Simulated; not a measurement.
# C₂H₆BBrO: single points with varied inputs

How do the results and run time of C₂H₆BBrO respond when the settings are drawn wide?

The runs use an electronic-structure code, Gaussian basis; the settings change from run to run.

## (1) The molecule

An earlier PBE0-D4 in a triple-zeta def2 set relaxation fixed the geometry.

SMILES `CCB(O)Br`, 11 atoms, charge 0, spin multiplicity 1.

Atoms are counted from 1 here; the program's logs count them from 0.

Bond lengths: C1–C2 1.525 Å, C1–H6 1.092 Å, C1–H7 1.091 Å, C1–H8 1.092 Å, C2–B3 1.568 Å, C2–H9 1.098 Å, C2–H10 1.100 Å, B3–O4 1.348 Å, B3–Br5 1.936 Å, O4–H11 0.962 Å. Angles: C2–C1–H6 111.2°, C2–C1–H7 111.0°, C2–C1–H8 111.3°, H6–C1–H7 108.1°, H6–C1–H8 107.8°, H7–C1–H8 107.3°, C1–C2–B3 116.7°, C1–C2–H9 110.1°, C1–C2–H10 109.1°, B3–C2–H9 109.3°, B3–C2–H10 105.8°, H9–C2–H10 105.2°, C2–B3–O4 124.6°, C2–B3–Br5 120.6°, O4–B3–Br5 114.8°, B3–O4–H11 112.8°.

Coordinates:

```
atom    x (Å)    y (Å)    z (Å)
  C1  -0.8893   0.8243   0.7998
  C2   0.3208  -0.0390   0.4582
  B3   0.4890  -0.4539  -1.0443
  O4   0.9613  -1.6456  -1.4600
 Br5   0.0696   0.7928  -2.4651
  H6  -0.9003   1.0880   1.8594
  H7  -0.8850   1.7490   0.2207
  H8  -1.8238   0.3046   0.5761
  H9   0.3313  -0.9395   1.0862
 H10   1.2385   0.5069   0.7218
 H11   1.1532  -2.2446  -0.7322
```

## (2) PBE0/aug-cc-pVTZ

This run has charge +1, multiplicity 2, restricted open-shell orbitals, D3(BJ) with three-body dispersion, relativity set to none.

The input, in.yaml:

```yaml
crystal:
  periodic: [false, false, false]
  atoms:
    - {symbol: C, position_ang: [-0.889308, 0.824327, 0.799847]}
    - {symbol: C, position_ang: [0.320791, -0.039035, 0.458215]}
    - {symbol: B, position_ang: [0.488989, -0.453903, -1.044310]}
    - {symbol: O, position_ang: [0.961348, -1.645641, -1.459955]}
    - {symbol: Br, position_ang: [0.069617, 0.792836, -2.465057]}
    - {symbol: H, position_ang: [-0.900280, 1.088013, 1.859441]}
    - {symbol: H, position_ang: [-0.885034, 1.749013, 0.220723]}
    - {symbol: H, position_ang: [-1.823781, 0.304613, 0.576100]}
    - {symbol: H, position_ang: [0.331254, -0.939463, 1.086170]}
    - {symbol: H, position_ang: [1.238462, 0.506914, 0.721839]}
    - {symbol: H, position_ang: [1.153241, -2.244573, -0.732214]}
basis:
  gaussian: {orbitals: aug-cc-pVTZ}
total_charge: 1
magnetization: {spin_polarized: false, initial_magnetization: 1}
hamiltonian: {xc: {name: PBE0}, dispersion: d3bjatm, pseudopotentials: {relativity: none}}
```

The run is started by

```bash
$ dft run in.yaml --threads 4 --pin off --events-out ev --progress --plain --max-ram 10444MiB
```

Standard output:

```text
Functional definition: PBE0
  name "PBE0"
  cite "Adamo & Barone, J. Chem. Phys. 110, 6158 (1999) doi:10.1063/1.478522"
  cite "Perdew, Burke & Ernzerhof, Phys. Rev. Lett. 77, 3865 (1996) doi:10.1103/PhysRevLett.77.3865"
  parent pbe
  parameter a = 0.25
  parameter kappa = 0.804
  parameter beta = 0.06672455060314922
  exchange = (1 - a)*pbe_x(kappa = kappa, mu = beta*pi^2/3) + a*exact_x
  correlation = pbe_c(beta = beta)
1714 factors; their error is unknown
mean field evaluation 1: about -74899.2874 eV, gradient 1.0e2 eV
mean field evaluation 2: about -74839.8092 eV, gradient 1.8e2 eV
mean field evaluation 4: about -74919.6043 eV, gradient 3.0e1 eV
mean field evaluation 8: about -74923.0216 eV, gradient 1.4e0 eV
mean field evaluation 16: about -74923.2170 eV, gradient 3.0e-1 eV
mean field evaluation 32: about -74923.2174 eV, gradient 2.9e-3 eV
mean field evaluation 64: about -74905.9633 eV, gradient 8.8e1 eV
mean field -74923.21735775 eV, -2753.3774531166 hartree, gradient 1.6e-5 eV, S^2 0.750000; 8 other end points of the search recorded, 0 dependent functions left out
reference -74923.21739307 eV, -2753.3774544145 hartree; 33, 32 occupied and 348, 349 virtual orbitals, 1714 factors
Total energy: -74923.42213057 eV, -2753.3849783791 hartree
```

Run time: 47 s. Hardware: 4 threads of Arm Neoverse V2, shared host; peak memory 2.7 GiB.

## (3) CAM-B3LYP/ANO-RCC-VTZP

Set apart from the defaults: atoms shaken by 0.03 Å, finite nuclei, D4 dispersion.

The input, in.yaml:

```yaml
crystal:
  periodic: [false, false, false]
  atoms:
    - {symbol: C, position_ang: [-0.916371, 0.810450, 0.800034]}
    - {symbol: C, position_ang: [0.271596, -0.021700, 0.445077]}
    - {symbol: B, position_ang: [0.529447, -0.444294, -1.055898]}
    - {symbol: O, position_ang: [0.948684, -1.656293, -1.413429]}
    - {symbol: Br, position_ang: [0.044175, 0.805775, -2.448717]}
    - {symbol: H, position_ang: [-0.897732, 1.100548, 1.824208]}
    - {symbol: H, position_ang: [-0.906077, 1.757088, 0.242926]}
    - {symbol: H, position_ang: [-1.803659, 0.299790, 0.552264]}
    - {symbol: H, position_ang: [0.336972, -0.901369, 1.110906]}
    - {symbol: H, position_ang: [1.251621, 0.511120, 0.743798]}
    - {symbol: H, position_ang: [1.181148, -2.224110, -0.713581]}
basis:
  gaussian: {orbitals: ANO-RCC-VTZP, nuclear_model: gaussian}
hamiltonian: {xc: {name: CAM-B3LYP}, dispersion: d4}
output: {forces: true}
```

The command is unchanged.

Standard output, cut to the lines that bear on the results:

```text
Functional definition: CAM-B3LYP
  name "CAM-B3LYP"
  cite "Yanai, Tew & Handy, Chem. Phys. Lett. 393, 51 (2004) doi:10.1016/j.cplett.2004.06.011"
  cite "Iikura, Tsuneda, Yanai & Hirao, J. Chem. Phys. 115, 3540 (2001) doi:10.1063/1.1383587"
  cite "Becke, Phys. Rev. A 38, 3098 (1988) doi:10.1103/PhysRevA.38.3098"
  cite "Lee, Yang & Parr, Phys. Rev. B 37, 785 (1988) doi:10.1103/PhysRevB.37.785"
  cite "Vosko, Wilk & Nusair, Can. J. Phys. 58, 1200 (1980) doi:10.1139/p80-159"
[...]
  # Exact exchange under (alpha + beta erf(omega r))/r, Becke's under what is left of 1/r.
[...]
1724 factors; their error is unknown
500 factors; integrals over basis functions are off by at most 1.0e-5 eV
[...]
mean field -75824.31461191 eV, -2786.4921664215 hartree, gradient 4.4e-5 eV, S^2 0.000000; 0 other end points of the search recorded, 0 dependent functions left out
[...]
Atom 1 at     0.271596    -0.021700     0.445077 Å, force     2.722459    -0.229500     0.485730 eV/Å
Atom 2 at     0.529447    -0.444294    -1.055898 Å, force    -1.028057     0.347825     0.824971 eV/Å
Atom 3 at     0.948684    -1.656293    -1.413429 Å, force     0.069808     0.790003    -1.695354 eV/Å
Atom 4 at     0.044175     0.805775    -2.448717 Å, force     0.180952    -0.099095    -0.157327 eV/Å
Atom 5 at    -0.897732     1.100548     1.824208 Å, force    -0.183637    -0.050724     0.893310 eV/Å
Atom 6 at    -0.906077     1.757088     0.242926 Å, force    -0.089603    -0.311134    -0.011882 eV/Å
Atom 7 at    -1.803659     0.299790     0.552264 Å, force    -1.206989    -0.502913    -0.079997 eV/Å
Atom 8 at     0.336972    -0.901369     1.110906 Å, force    -0.238764     0.041095    -0.367449 eV/Å
Atom 9 at     1.251621     0.511120     0.743798 Å, force    -1.303405    -0.372782    -0.436778 eV/Å
Atom 10 at     1.181148    -2.224110    -0.713581 Å, force     0.318824    -1.016826     1.306245 eV/Å
Dipole moment:     0.113873    -0.258516     0.557937 e Å
```

It took 14 s on 4 threads of Arm Neoverse V2, shared host; peak memory 1.3 GiB.

Largest force 2.775 eV/Å, dipole 3.00 D.

## (4) B97M-V/STO-3G

The input, in.yaml:

```yaml
crystal:
  periodic: [false, false, false]
  atoms:
    - {symbol: C, position_ang: [-0.889308, 0.824327, 0.799847]}
    - {symbol: C, position_ang: [0.320791, -0.039035, 0.458215]}
    - {symbol: B, position_ang: [0.488989, -0.453903, -1.044310]}
    - {symbol: O, position_ang: [0.961348, -1.645641, -1.459955]}
    - {symbol: Br, position_ang: [0.069617, 0.792836, -2.465057]}
    - {symbol: H, position_ang: [-0.900280, 1.088013, 1.859441]}
    - {symbol: H, position_ang: [-0.885034, 1.749013, 0.220723]}
    - {symbol: H, position_ang: [-1.823781, 0.304613, 0.576100]}
    - {symbol: H, position_ang: [0.331254, -0.939463, 1.086170]}
    - {symbol: H, position_ang: [1.238462, 0.506914, 0.721839]}
    - {symbol: H, position_ang: [1.153241, -2.244573, -0.732214]}
basis:
  gaussian: {orbitals: STO-3G}
hamiltonian: {xc: {name: B97M-V}}
output: {forces: true}
```

Launched as before.

Standard output, cut to the lines that bear on the results:

```text
Functional definition: B97M-V
  name "B97M-V"
  cite "Mardirossian & Head-Gordon, J. Chem. Phys. 142, 074111 (2015) doi:10.1063/1.4907719"
  cite "Becke, J. Chem. Phys. 107, 8554 (1997) doi:10.1063/1.475007"
  cite "Vydrov & Van Voorhis, J. Chem. Phys. 133, 244103 (2010) doi:10.1063/1.3521275"
  # Of w^i u^j: cxij and so on, Table III.
[...]
  gx(w, u) = cx00 + cx01*u + cx02*u^2 + (cx10 + cx11*u)*w
  gss(w, u) = css00 + css02*u^2 + css10*w + (css32*w^3 + css42*w^4)*u^2
  gos(w, u) = cos00 + cos01*u + cos03*u^3 + cos10*w + cos32*w^3*u^2
[...]
      + integral(e_c_pw_mod_opposite_spin*gos(b97_w_opposite, b97_u_opposite)) + vv10(b, c)
541 factors; integrals over basis functions are off by at most 9.5e-5 eV
[...]
mean field -74111.37187524 eV, -2723.5426819231 hartree, gradient 7.2e-5 eV, S^2 0.000000; 0 other end points of the search recorded, 0 dependent functions left out
[...]
Atom 1 at     0.320791    -0.039035     0.458215 Å, force     0.702400    -0.412814     0.166072 eV/Å
Atom 2 at     0.488989    -0.453903    -1.044310 Å, force    -0.338188     0.582197    -1.074908 eV/Å
Atom 3 at     0.961348    -1.645641    -1.459955 Å, force    -0.468554     1.529571    -2.566471 eV/Å
Atom 4 at     0.069617     0.792836    -2.465057 Å, force     0.199682    -0.592595     0.663594 eV/Å
Atom 5 at    -0.900280     1.088013     1.859441 Å, force     0.021193     0.031803     0.147741 eV/Å
Atom 6 at    -0.885034     1.749013     0.220723 Å, force     0.057961     0.118702    -0.127886 eV/Å
Atom 7 at    -1.823781     0.304613     0.576100 Å, force    -0.084580    -0.100659    -0.020513 eV/Å
Atom 8 at     0.331254    -0.939463     1.086170 Å, force    -0.080350    -0.024368     0.146725 eV/Å
Atom 9 at     1.238462     0.506914     0.721839 Å, force     0.004925     0.141532     0.191358 eV/Å
Atom 10 at     1.153241    -2.244573    -0.732214 Å, force     0.487154    -1.569527     2.359469 eV/Å
Dipole moment:     0.147365    -0.385954     0.476578 e Å
```

It took 2.4 s on 4 threads of Arm Neoverse V2, shared host.

Largest force 3.024 eV/Å, dipole 3.03 D.

## (5) B2PLYP/def2-mTZVP

Set apart from the defaults: charge -1, multiplicity 2, atoms shaken by 0.03 Å.

The input, in.yaml:

```yaml
crystal:
  periodic: [false, false, false]
  atoms:
    - {symbol: C, position_ang: [-0.900978, 0.836625, 0.759997]}
    - {symbol: C, position_ang: [0.350741, -0.026638, 0.497942]}
    - {symbol: B, position_ang: [0.509860, -0.482650, -1.022280]}
    - {symbol: O, position_ang: [0.908601, -1.595771, -1.413937]}
    - {symbol: Br, position_ang: [0.073718, 0.812748, -2.484366]}
    - {symbol: H, position_ang: [-0.907525, 1.106000, 1.910551]}
    - {symbol: H, position_ang: [-0.945695, 1.757771, 0.234211]}
    - {symbol: H, position_ang: [-1.847447, 0.339226, 0.579682]}
    - {symbol: H, position_ang: [0.371956, -0.966873, 1.028838]}
    - {symbol: H, position_ang: [1.241172, 0.436202, 0.731521]}
    - {symbol: H, position_ang: [1.207621, -2.270560, -0.729336]}
basis:
  gaussian: {orbitals: def2-mTZVP}
total_charge: -1
magnetization: {spin_polarized: true, initial_magnetization: 1}
hamiltonian: {xc: {name: B2PLYP}}
output: {forces: true}
```

The command is unchanged.

Standard output, cut to the lines that bear on the results:

```text
Functional definition: B2PLYP
  name "B2PLYP"
  cite "Grimme, J. Chem. Phys. 124, 034108 (2006) doi:10.1063/1.2148954"
  cite "Becke, Phys. Rev. A 38, 3098 (1988) doi:10.1103/PhysRevA.38.3098"
  cite "Lee, Yang & Parr, Phys. Rev. B 37, 785 (1988) doi:10.1103/PhysRevB.37.785"
[...]
1275 factors; integrals over basis functions are off by at most 1.1e-3 eV
[...]
mean field -74920.41022436 eV, -2753.2742928673 hartree, gradient 9.6e-6 eV, S^2 0.750762; 2 other end points of the search recorded, 0 dependent functions left out
13 core orbitals not correlated: weight in the atoms' cores, before any rotation towards them, 1.000 or more for the frozen orbitals, at most 0.000 for the correlated occupied ones
reference -74920.41040089 eV, -2753.2742993545 hartree; 21, 20 occupied and 101, 102 virtual orbitals, 1275 factors
second order -26.37843012 eV of doubles, -0.00000000 eV of singles
[...]
Atom 1 at     0.350741    -0.026638     0.497942 Å, force    -2.490006    -0.606960    -2.326852 eV/Å
Atom 2 at     0.509860    -0.482650    -1.022280 Å, force    -1.272433     3.143055     2.437827 eV/Å
Atom 3 at     0.908601    -1.595771    -1.413937 Å, force     1.331058    -3.377379    -2.544897 eV/Å
Atom 4 at     0.073718     0.812748    -2.484366 Å, force    -0.267844     0.846189    -0.660549 eV/Å
Atom 5 at    -0.907525     1.106000     1.910551 Å, force    -0.154228    -0.314542    -1.960448 eV/Å
Atom 6 at    -0.945695     1.757771     0.234211 Å, force     0.324225     0.763007    -0.583276 eV/Å
Atom 7 at    -1.847447     0.339226     0.579682 Å, force     0.018816    -0.432762    -0.144464 eV/Å
Atom 8 at     0.371956    -0.966873     1.028838 Å, force    -0.269012    -0.370809     0.556810 eV/Å
Atom 9 at     1.241172     0.436202     0.731521 Å, force     2.022047     1.491145     0.825572 eV/Å
Atom 10 at     1.207621    -2.270560    -0.729336 Å, force     0.257982    -0.838906     0.995708 eV/Å
Dipole moment:    -0.472752     1.120931    -0.308486 e Å
```

It took 12 s on 4 threads of Arm Neoverse V2, shared host; peak memory 0.84 GiB.

Largest force 4.433 eV/Å, ⟨S²⟩ 0.751.

## (6) B2GP-PLYP/x2c-TZVPPall

This run has coordinates scaled by 1.25.

The input, in.yaml:

```yaml
crystal:
  periodic: [false, false, false]
  atoms:
    - {symbol: C, position_ang: [-1.111635, 1.030409, 0.999809]}
    - {symbol: C, position_ang: [0.400989, -0.048794, 0.572769]}
    - {symbol: B, position_ang: [0.611237, -0.567379, -1.305387]}
    - {symbol: O, position_ang: [1.201685, -2.057051, -1.824943]}
    - {symbol: Br, position_ang: [0.087021, 0.991045, -3.081321]}
    - {symbol: H, position_ang: [-1.125350, 1.360016, 2.324301]}
    - {symbol: H, position_ang: [-1.106292, 2.186266, 0.275903]}
    - {symbol: H, position_ang: [-2.279726, 0.380766, 0.720126]}
    - {symbol: H, position_ang: [0.414068, -1.174329, 1.357713]}
    - {symbol: H, position_ang: [1.548077, 0.633643, 0.902299]}
    - {symbol: H, position_ang: [1.441551, -2.805716, -0.915267]}
basis:
  gaussian: {orbitals: x2c-TZVPPall}
hamiltonian: {xc: {name: B2GP-PLYP}}
```

The command is unchanged.

Standard output, cut to the lines that bear on the results:

```text
Functional definition: B2GP-PLYP
  name "B2GP-PLYP"
  cite "Karton, Tarnopolsky, Lamère, Schatz & Martin, J. Phys. Chem. A 112, 12868 (2008) doi:10.1021/jp801805p"
  cite "Becke, Phys. Rev. A 38, 3098 (1988) doi:10.1103/PhysRevA.38.3098"
  cite "Lee, Yang & Parr, Phys. Rev. B 37, 785 (1988) doi:10.1103/PhysRevB.37.785"
[...]
1571 factors; integrals over basis functions are off by at most 1.1e-3 eV
[...]
mean field -75780.80820657 eV, -2784.8933355146 hartree, gradient 5.1e-6 eV, S^2 0.000000; 0 other end points of the search recorded, 0 dependent functions left out
13 core orbitals not correlated: weight in the atoms' cores, before any rotation towards them, 1.000 or more for the frozen orbitals, at most 0.000 for the correlated occupied ones
reference -75780.80835842 eV, -2784.8933410950 hartree; 20, 20 occupied and 223, 223 virtual orbitals, 1571 factors
second order -32.16286996 eV of doubles, -0.00000000 eV of singles
Total energy: -75792.38699160 eV, -2785.3188480163 hartree
Relativity: scalar
```

Wall time 5.5 s (4 threads of Arm Neoverse V2, shared host); peak memory 0.66 GiB.

## (7) r2SCAN/def2-SVP

Set apart from the defaults: charge +1, multiplicity 2, coordinates scaled by 1.12, D4 dispersion.

The input, in.yaml:

```yaml
crystal:
  periodic: [false, false, false]
  atoms:
    - {symbol: C, position_ang: [-0.996025, 0.923246, 0.895829]}
    - {symbol: C, position_ang: [0.359286, -0.043719, 0.513201]}
    - {symbol: B, position_ang: [0.547668, -0.508371, -1.169627]}
    - {symbol: O, position_ang: [1.076710, -1.843118, -1.635149]}
    - {symbol: Br, position_ang: [0.077971, 0.887976, -2.760864]}
    - {symbol: H, position_ang: [-1.008313, 1.218575, 2.082574]}
    - {symbol: H, position_ang: [-0.991238, 1.958894, 0.247209]}
    - {symbol: H, position_ang: [-2.042635, 0.341166, 0.645233]}
    - {symbol: H, position_ang: [0.371005, -1.052199, 1.216511]}
    - {symbol: H, position_ang: [1.387077, 0.567744, 0.808460]}
    - {symbol: H, position_ang: [1.291630, -2.513921, -0.820079]}
basis:
  gaussian: {orbitals: def2-SVP}
total_charge: 1
magnetization: {spin_polarized: true, initial_magnetization: 1}
hamiltonian: {xc: {name: r2SCAN}, dispersion: d4}
output: {forces: true}
```

The command is unchanged.

Standard output, cut to the lines that bear on the results:

```text
Functional definition: r2SCAN
  name "r2SCAN"
  cite "Furness, Kaplan, Ning, Perdew & Sun, J. Phys. Chem. Lett. 11, 8208 (2020) doi:10.1021/acs.jpclett.0c02405"
  cite "Furness, Kaplan, Ning, Perdew & Sun, J. Phys. Chem. Lett. 11, 9248 (2020) doi:10.1021/acs.jpclett.0c03077"
  parent r2scan
[...]
1306 factors; their error is unknown
[...]
mean field -74916.35668685 eV, -2753.1253281113 hartree, gradient 7.1e-6 eV, S^2 0.753434; 8 other end points of the search recorded, 0 dependent functions left out
[...]
reference -74916.35669771 eV, -2753.1253285104 hartree; 33, 32 occupied and 85, 86 virtual orbitals, 1306 factors
Total energy: -74916.40492002 eV, -2753.1271006478 hartree
Atom 0 at    -0.996025     0.923246     0.895829 Å, force     0.099605     0.055493    -0.904574 eV/Å
Atom 1 at     0.359286    -0.043719     0.513201 Å, force    -0.362162     0.821616     1.749721 eV/Å
Atom 2 at     0.547668    -0.508371    -1.169627 Å, force     1.443645    -3.189286    -1.036556 eV/Å
Atom 3 at     1.076710    -1.843118    -1.635149 Å, force    -1.336686     2.842867     4.236304 eV/Å
Atom 4 at     0.077971     0.887976    -2.760864 Å, force     0.533270    -1.579609     1.958006 eV/Å
Atom 5 at    -1.008313     1.218575     2.082574 Å, force     0.177473    -0.967873    -2.576308 eV/Å
Atom 6 at    -0.991238     1.958894     0.247209 Å, force     0.095092    -2.531434     1.552040 eV/Å
Atom 7 at    -2.042635     0.341166     0.645233 Å, force     2.430468     1.295218     0.741572 eV/Å
Atom 8 at     0.371005    -1.052199     1.216511 Å, force    -0.135523     2.223678    -1.981004 eV/Å
Atom 9 at     1.387077     0.567744     0.808460 Å, force    -2.203090    -1.308252    -1.085568 eV/Å
Atom 10 at     1.291630    -2.513921    -0.820079 Å, force    -0.742093     2.337581    -2.653632 eV/Å
Dipole moment:     0.073561    -0.324150     1.008284 e Å
```

Run time: 11 s. Hardware: 4 threads of Arm Neoverse V2, shared host.

Largest force 5.274 eV/Å, ⟨S²⟩ 0.753.

## (8) r2SCANh/cc-pVDZ

The input, in.yaml:

```yaml
crystal:
  periodic: [false, false, false]
  atoms:
    - {symbol: C, position_ang: [-0.889308, 0.824327, 0.799847]}
    - {symbol: C, position_ang: [0.320791, -0.039035, 0.458215]}
    - {symbol: B, position_ang: [0.488989, -0.453903, -1.044310]}
    - {symbol: O, position_ang: [0.961348, -1.645641, -1.459955]}
    - {symbol: Br, position_ang: [0.069617, 0.792836, -2.465057]}
    - {symbol: H, position_ang: [-0.900280, 1.088013, 1.859441]}
    - {symbol: H, position_ang: [-0.885034, 1.749013, 0.220723]}
    - {symbol: H, position_ang: [-1.823781, 0.304613, 0.576100]}
    - {symbol: H, position_ang: [0.331254, -0.939463, 1.086170]}
    - {symbol: H, position_ang: [1.238462, 0.506914, 0.721839]}
    - {symbol: H, position_ang: [1.153241, -2.244573, -0.732214]}
basis:
  gaussian: {orbitals: cc-pVDZ}
hamiltonian: {xc: {name: r2SCANh}}
output: {forces: true}
```

The command is unchanged.

Standard output, cut to the lines that bear on the results:

```text
Functional definition: r2SCANh
  name "r2SCANh"
  cite "Bursch, Neugebauer, Ehlert & Grimme, J. Chem. Phys. 156, 134105 (2022) doi:10.1063/5.0086040"
  cite "Furness, Kaplan, Ning, Perdew & Sun, J. Phys. Chem. Lett. 11, 8208 (2020) doi:10.1021/acs.jpclett.0c02405"
  cite "Furness, Kaplan, Ning, Perdew & Sun, J. Phys. Chem. Lett. 11, 9248 (2020) doi:10.1021/acs.jpclett.0c03077"
  parent r2scan
[...]
1095 factors; integrals over basis functions are off by at most 1.2e-3 eV
[...]
mean field -74940.46797796 eV, -2754.0114017163 hartree, gradient 3.0e-5 eV, S^2 0.000000; 0 other end points of the search recorded, 0 dependent functions left out
[...]
reference -74940.46798662 eV, -2754.0114020347 hartree; 33, 33 occupied and 80, 80 virtual orbitals, 1095 factors
Total energy: -74940.46798662 eV, -2754.0114020347 hartree
[...]
Atom 1 at     0.320791    -0.039035     0.458215 Å, force    -0.149759     0.046948    -0.152778 eV/Å
Atom 2 at     0.488989    -0.453903    -1.044310 Å, force    -0.006267     0.013860     0.151798 eV/Å
Atom 3 at     0.961348    -1.645641    -1.459955 Å, force     0.042153    -0.054397    -0.333635 eV/Å
Atom 4 at     0.069617     0.792836    -2.465057 Å, force    -0.020397     0.053742    -0.086399 eV/Å
Atom 5 at    -0.900280     1.088013     1.859441 Å, force    -0.014191     0.065426     0.237683 eV/Å
Atom 6 at    -0.885034     1.749013     0.220723 Å, force    -0.000949     0.217232    -0.133053 eV/Å
Atom 7 at    -1.823781     0.304613     0.576100 Å, force    -0.220295    -0.118181    -0.052918 eV/Å
Atom 8 at     0.331254    -0.939463     1.086170 Å, force     0.018161    -0.207159     0.136271 eV/Å
Atom 9 at     1.238462     0.506914     0.721839 Å, force     0.212680     0.119921     0.059008 eV/Å
Atom 10 at     1.153241    -2.244573    -0.732214 Å, force     0.013380    -0.066896     0.183476 eV/Å
Dipole moment:     0.107046    -0.310256     0.567153 e Å
```

It took 2.7 s on 4 threads of Arm Neoverse V2, shared host.

Largest force 0.341 eV/Å, dipole 3.15 D.

(Continued in part 2 of 2.)
